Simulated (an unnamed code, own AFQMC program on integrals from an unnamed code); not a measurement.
# ScSiH3ClO (quartet): AFQMC on the coupled-cluster ladder as a fragment species, def2-SVP

How near does AFQMC come to the top of the ladder for ScSiH3ClO (quartet)?

The runs use the unnamed code, Gaussian basis, and an in-house AFQMC program on its integrals; all values are calculated; def2-SVP, frozen cores.

Plan: CCSD(T) on UHF; PBE (unrestricted); CCSD(T) on UHF; r2SCAN (unrestricted); PBE0 (unrestricted); B3LYP (unrestricted); MP2 on UHF; PBE (unrestricted); r2SCAN (unrestricted); PBE0 (unrestricted); B3LYP (unrestricted); wB97M-V (unrestricted); B2PLYP (unrestricted); B2PLYP (unrestricted); Phaseless AFQMC, CISD trial on UHF.

19 further runs of the same task are left out: 4 that didn't finish, 15 set aside as unsound or not needed.

## 1. What is computed

The geometry is a PBE0/def2-SVP stationary point (not a proven minimum).

7 atoms, charge 0, spin multiplicity 4.

Atoms are counted from 1 here; the program's logs count them from 0.

Bond lengths: Sc1–Cl2 2.492 Å, Sc1–O3 2.074 Å, O3–Si4 1.650 Å, Si4–H5 1.494 Å, Si4–H6 1.511 Å, Si4–H7 1.494 Å. Angles: Cl2–Sc1–O3 179.5°, Sc1–O3–Si4 177.8°, O3–Si4–H5 112.0°, O3–Si4–H6 105.1°, O3–Si4–H7 112.0°, H5–Si4–H6 108.3°, H5–Si4–H7 111.0°, H6–Si4–H7 108.2°.

## 2. CCSD(T) on UHF

in.yaml

```yaml
crystal:
  periodic: [false, false, false]
  atoms:
    - {symbol: Sc, position_ang: [1.579171, -1.017065, 0.344602]}
    - {symbol: Cl, position_ang: [3.915158, -1.616298, 0.974238]}
    - {symbol: O, position_ang: [-0.371588, -0.534208, -0.169936]}
    - {symbol: Si, position_ang: [-1.932815, -0.209881, -0.593762]}
    - {symbol: H, position_ang: [-2.015218, 0.767113, -1.720444]}
    - {symbol: H, position_ang: [-2.492568, -1.529872, -1.069380]}
    - {symbol: H, position_ang: [-2.745070, 0.248290, 0.573083]}
basis:
  gaussian: {orbitals: def2-SVP}
magnetization: {spin_polarized: true, initial_magnetization: 3}
correlation: {method: ccsd_t, electrons: outside_noble_gas, hamiltonian_folder: ham}
```

Started as:

```
> dft run in.yaml --threads 1 --pin off --events-out ev --progress --plain --max-ram 15360MiB --backend cuda --devices 0, --max-vram 18GiB
```

What it wrote (excerpt; [...] marks lines left out):

```text
Functional definition: HF
  name "HF"
  cite "Fock, Z. Phys. 61, 126 (1930) doi:10.1007/BF01340294"
  parent pbe
[...]
951 factors; integrals over basis functions are off by at most 1.2e-3 eV
[...]
mean field -43114.92166546 eV, -1584.4441468622 hartree, gradient 2.5e-10 eV, S^2 3.760068; 41 other end points of the search recorded, 0 dependent functions left out
determinant -43114.92166546 eV, -1584.4441468622 hartree, with singles and doubles -43127.16884250 eV, -1584.8942223168 hartree
determinant -43114.92130983 eV, -1584.4441337928 hartree, with singles and doubles -43127.16870386 eV, -1584.8942172220 hartree
determinant -43114.84759559 eV, -1584.4414248445 hartree, with singles and doubles -43127.05775816 eV, -1584.8901400426 hartree
determinant -43114.84715665 eV, -1584.4414087137 hartree, with singles and doubles -43127.05756308 eV, -1584.8901328736 hartree
determinant -43114.36212692 eV, -1584.4235841999 hartree, with singles and doubles -43127.18618360 eV, -1584.8948595904 hartree
determinant -43114.36211444 eV, -1584.4235837416 hartree, with singles and doubles -43127.18617686 eV, -1584.8948593430 hartree
determinant -43114.36208489 eV, -1584.4235826554 hartree, with singles and doubles -43127.18603562 eV, -1584.8948541524 hartree
determinant -43114.36207216 eV, -1584.4235821877 hartree, with singles and doubles -43127.18603081 eV, -1584.8948539755 hartree
[...]
determinant -43114.36211444 eV, -1584.4235837416 hartree, with singles and doubles -43127.18822223 eV, -1584.8949345088 hartree
determinant -43114.36208489 eV, -1584.4235826554 hartree, with singles and doubles -43127.18772545 eV, -1584.8949162526 hartree
determinant -43114.36207216 eV, -1584.4235821877 hartree, with singles and doubles -43127.18773636 eV, -1584.8949166536 hartree
determinant -43114.36170771 eV, -1584.4235687945 hartree, with singles and doubles -43127.18808873 eV, -1584.8949296027 hartree
determinant -43114.36160843 eV, -1584.4235651458 hartree, with singles and doubles -43127.18752523 eV, -1584.8949088946 hartree
determinant -43113.87186402 eV, -1584.4055673708 hartree, with singles and doubles -43126.76813992 eV, -1584.8794967688 hartree
determinant -43113.76026181 eV, -1584.4014660651 hartree, with singles and doubles -43126.64845437 eV, -1584.8750984057 hartree
determinant -43113.54231354 eV, -1584.3934566138 hartree, with singles and doubles -43127.01403249 eV, -1584.8885331539 hartree
[...]
20 core orbitals not correlated: weight in the atoms' cores, before any rotation towards them, 0.987 or more for the frozen orbitals, at most 0.006 for the correlated occupied ones
reference -43114.36212700 eV, -1584.4235842030 hartree; 13, 10 occupied and 63, 66 virtual orbitals, 951 factors
second order -11.66824846 eV of doubles, -0.00000000 eV of singles
cycle   1  -12.32030009 eV  change   -6.5e-1 eV  update   1.0e-1
[...]
cycle  18  -12.82611214 eV  change    2.8e-6 eV  update   2.4e-5
perturbative correction -0.28088756 eV, -0.0103224274 hartree
Total energy: -43127.46912670 eV, -1584.9052575576 hartree
```

Run time: 29 s. Hardware: 1 × NVIDIA H100 80GB HBM3 with 1 thread of AMD EPYC 7R13 (Zen 3), shared host; peak host memory 1.8 GiB.

From the report: ⟨S²⟩ of the determinant 3.758 (pure quartet: 3.75); correlation -13.1070 eV; T1 0.017; largest double amplitude 0.04.

This run also writes the integrals to the folder ham.

## 3. PBE (unrestricted)

Edit in.yaml of step 2 so:

```diff
@@ -13,2 +13,3 @@
 magnetization: {spin_polarized: true, initial_magnetization: 3}
-correlation: {method: ccsd_t, electrons: outside_noble_gas, hamiltonian_folder: ham}
+hamiltonian: {xc: {name: PBE}}
+output: {orbitals: {seedname: orbitals}}
```

Started as:

```
> dft run in.yaml --threads 1 --pin off --events-out ev --progress --plain --max-ram 5120MiB --backend cpu
```

What it wrote (excerpt; [...] marks lines left out):

```text
Functional definition: PBE
  name "PBE"
  cite "Perdew, Burke & Ernzerhof, Phys. Rev. Lett. 77, 3865 (1996) doi:10.1103/PhysRevLett.77.3865"
  parent pbe
[...]
1090 factors; their error is unknown
[...]
mean field -43167.35265032 eV, -1586.3709500167 hartree, gradient 6.3e-7 eV, S^2 3.752280; 10 other end points of the search recorded, 0 dependent functions left out
reference -43167.35272808 eV, -1586.3709528742 hartree; 33, 30 occupied and 63, 66 virtual orbitals, 1090 factors
Total energy: -43167.35272808 eV, -1586.3709528742 hartree
```

Wall time 2 min (1 thread of AMD EPYC 7R13 (Zen 3), shared host); peak memory 1.8 GiB.

From the report: ⟨S²⟩ of the determinant 3.752 (pure quartet: 3.75).

## 4. CCSD(T) on UHF

Edit in.yaml of step 3 so:

```diff
@@ -11,5 +11,4 @@
 basis:
-  gaussian: {orbitals: def2-SVP}
+  gaussian: {orbitals: def2-TZVPP}
 magnetization: {spin_polarized: true, initial_magnetization: 3}
-hamiltonian: {xc: {name: PBE}}
-output: {orbitals: {seedname: orbitals}}
+correlation: {method: ccsd_t, electrons: outside_noble_gas}
```

Started as:

```
> dft run in.yaml --threads 1 --pin off --events-out ev --progress --plain --max-ram 15360MiB --backend cuda --devices 0, --max-vram 18GiB
```

What it wrote (excerpt; [...] marks lines left out):

```text
Functional definition: HF
  name "HF"
  cite "Fock, Z. Phys. 61, 126 (1930) doi:10.1007/BF01340294"
  parent pbe
[...]
1351 factors; integrals over basis functions are off by at most 9.4e-4 eV
[...]
mean field -43127.54877510 eV, -1584.9081845825 hartree, gradient 4.1e-10 eV, S^2 3.760973; 31 other end points of the search recorded, 0 dependent functions left out
determinant -43127.54877510 eV, -1584.9081845825 hartree, with singles and doubles -43143.81022875 eV, -1585.5057819817 hartree
determinant -43127.54806736 eV, -1584.9081585736 hartree, with singles and doubles -43143.80959802 eV, -1585.5057588029 hartree
determinant -43127.47884337 eV, -1584.9056146387 hartree, with singles and doubles -43143.70647911 eV, -1585.5019692528 hartree
determinant -43127.47805744 eV, -1584.9055857564 hartree, with singles and doubles -43143.70579605 eV, -1585.5019441506 hartree
[...]
determinant -43126.80708400 eV, -1584.8809279371 hartree, with singles and doubles -43143.46549484 eV, -1585.4931132442 hartree
determinant -43126.80632353 eV, -1584.8808999906 hartree, with singles and doubles -43143.46552636 eV, -1585.4931144026 hartree
determinant -43126.80623048 eV, -1584.8808965710 hartree, with singles and doubles -43143.46496682 eV, -1585.4930938398 hartree
determinant -43125.99261567 eV, -1584.8509967783 hartree, with singles and doubles -43143.56144588 eV, -1585.4966393796 hartree
20 core orbitals not correlated: weight in the atoms' cores, before any rotation towards them, 0.824 or more for the frozen orbitals, at most 0.172 for the correlated occupied ones
reference -43127.54877510 eV, -1584.9081845825 hartree; 13, 10 occupied and 188, 191 virtual orbitals, 1351 factors
second order -14.59029387 eV of doubles, -0.00000000 eV of singles
cycle   1  -16.15712783 eV  change    5.8e-7 eV  update   6.5e-6
perturbative correction -0.58719259 eV, -0.0215789297 hartree
Total energy: -43144.29309552 eV, -1585.5235270083 hartree
```

It took 3.6 min on 1 × NVIDIA H100 80GB HBM3 with 1 thread of AMD EPYC 7R13 (Zen 3), shared host; peak host memory 2.3 GiB.

From the report: ⟨S²⟩ of the determinant 3.761 (pure quartet: 3.75); correlation -16.7443 eV; T1 0.029; largest double amplitude 0.03.

## 5. r2SCAN (unrestricted)

Edit in.yaml of step 4 so:

```diff
@@ -11,4 +11,4 @@
 basis:
-  gaussian: {orbitals: def2-TZVPP}
+  gaussian: {orbitals: def2-SVP}
 magnetization: {spin_polarized: true, initial_magnetization: 3}
-correlation: {method: ccsd_t, electrons: outside_noble_gas}
+hamiltonian: {xc: {name: r2SCAN}}
```

Started as:

```
> dft run in.yaml --threads 1 --pin off --events-out ev --progress --plain --max-ram 5120MiB --backend cpu
```

What it wrote (excerpt; [...] marks lines left out):

```text
Functional definition: r2SCAN
  name "r2SCAN"
  cite "Furness, Kaplan, Ning, Perdew & Sun, J. Phys. Chem. Lett. 11, 8208 (2020) doi:10.1021/acs.jpclett.0c02405"
  cite "Furness, Kaplan, Ning, Perdew & Sun, J. Phys. Chem. Lett. 11, 9248 (2020) doi:10.1021/acs.jpclett.0c03077"
  parent r2scan
[...]
1090 factors; their error is unknown
[...]
mean field -43181.65652463 eV, -1586.8966077022 hartree, gradient 5.1e-6 eV, S^2 3.755102; 10 other end points of the search recorded, 0 dependent functions left out
reference -43181.65657016 eV, -1586.8966093754 hartree; 33, 30 occupied and 63, 66 virtual orbitals, 1090 factors
Total energy: -43181.65657016 eV, -1586.8966093754 hartree
```

It took 4 min on 1 thread of AMD EPYC 7R13 (Zen 3), shared host; peak memory 1.8 GiB.

From the report: ⟨S²⟩ of the determinant 3.755 (pure quartet: 3.75).

## 6. PBE0 (unrestricted)

Edit in.yaml of step 5 so:

```diff
@@ -13,2 +13,3 @@
 magnetization: {spin_polarized: true, initial_magnetization: 3}
-hamiltonian: {xc: {name: r2SCAN}}
+hamiltonian: {xc: {name: PBE0}}
+output: {orbitals: {seedname: orbitals}}
```

Launched as before.

What it wrote (excerpt; [...] marks lines left out):

```text
Functional definition: PBE0
  name "PBE0"
  cite "Adamo & Barone, J. Chem. Phys. 110, 6158 (1999) doi:10.1063/1.478522"
  cite "Perdew, Burke & Ernzerhof, Phys. Rev. Lett. 77, 3865 (1996) doi:10.1103/PhysRevLett.77.3865"
  parent pbe
[...]
951 factors; integrals over basis functions are off by at most 1.2e-3 eV
[...]
mean field -43169.74992664 eV, -1586.4590482964 hartree, gradient 6.4e-6 eV, S^2 3.757148; 7 other end points of the search recorded, 0 dependent functions left out
reference -43169.74998541 eV, -1586.4590504561 hartree; 33, 30 occupied and 63, 66 virtual orbitals, 951 factors
Total energy: -43169.74998541 eV, -1586.4590504561 hartree
```

Run time: 73 s. Hardware: 1 thread of AMD EPYC 7R13 (Zen 3), shared host; peak memory 1.8 GiB.

From the report: ⟨S²⟩ of the determinant 3.757 (pure quartet: 3.75).

## 7. B3LYP (unrestricted)

Edit in.yaml of step 6 so:

```diff
@@ -13,3 +13,2 @@
 magnetization: {spin_polarized: true, initial_magnetization: 3}
-hamiltonian: {xc: {name: PBE0}}
-output: {orbitals: {seedname: orbitals}}
+hamiltonian: {xc: {name: B3LYP}}
```

The command is unchanged.

What it wrote (excerpt; [...] marks lines left out):

```text
Functional definition: B3LYP
  name "B3LYP"
  cite "Stephens, Devlin, Chabalowski & Frisch, J. Phys. Chem. 98, 11623 (1994) doi:10.1021/j100096a001"
  cite "Becke, Phys. Rev. A 38, 3098 (1988) doi:10.1103/PhysRevA.38.3098"
  cite "Lee, Yang & Parr, Phys. Rev. B 37, 785 (1988) doi:10.1103/PhysRevB.37.785"
  cite "Vosko, Wilk & Nusair, Can. J. Phys. 58, 1200 (1980) doi:10.1139/p80-159"
[...]
951 factors; integrals over basis functions are off by at most 1.2e-3 eV
[...]
mean field -43186.29753791 eV, -1587.0671617942 hartree, gradient 7.1e-6 eV, S^2 3.756147; 9 other end points of the search recorded, 0 dependent functions left out
reference -43186.29785177 eV, -1587.0671733285 hartree; 33, 30 occupied and 63, 66 virtual orbitals, 951 factors
Total energy: -43186.29785177 eV, -1587.0671733285 hartree
```

It took 82 s on 1 thread of AMD EPYC 7R13 (Zen 3), shared host; peak memory 1.8 GiB.

From the report: ⟨S²⟩ of the determinant 3.756 (pure quartet: 3.75).

## 8. MP2 on UHF

Edit in.yaml of step 7 so:

```diff
@@ -11,4 +11,4 @@
 basis:
-  gaussian: {orbitals: def2-SVP}
+  gaussian: {orbitals: "def2-QZVPP.json"}
 magnetization: {spin_polarized: true, initial_magnetization: 3}
-hamiltonian: {xc: {name: B3LYP}}
+correlation: {method: mp2, electrons: outside_noble_gas}
```

Started as:

```
> dft run in.yaml --threads 1 --pin off --events-out ev --progress --plain --max-ram 15360MiB --backend cuda --devices 0, --max-vram 18GiB
```

What it wrote (excerpt; [...] marks lines left out):

```text
Functional definition: HF
  name "HF"
  cite "Fock, Z. Phys. 61, 126 (1930) doi:10.1007/BF01340294"
  parent pbe
[...]
2314 factors; integrals over basis functions are off by at most 6.7e-4 eV
[...]
mean field -43128.64350490 eV, -1584.9484151606 hartree, gradient 2.4e-10 eV, S^2 3.761479; 13 other end points of the search recorded, 0 dependent functions left out
20 core orbitals not correlated: weight in the atoms' cores, before any rotation towards them, 0.818 or more for the frozen orbitals, at most 0.177 for the correlated occupied ones
reference -43128.64350490 eV, -1584.9484151606 hartree; 13, 10 occupied and 347, 350 virtual orbitals, 2314 factors
second order -15.89879625 eV of doubles, -0.00000000 eV of singles
Total energy: -43144.54230115 eV, -1585.5326851463 hartree
```

Run time: 51 s. Hardware: 1 × NVIDIA H100 80GB HBM3 with 1 thread of AMD EPYC 7R13 (Zen 3), shared host; peak host memory 1.8 GiB.

From the report: ⟨S²⟩ of the determinant 3.761 (pure quartet: 3.75).

(Part 1 of 2 ends here.)
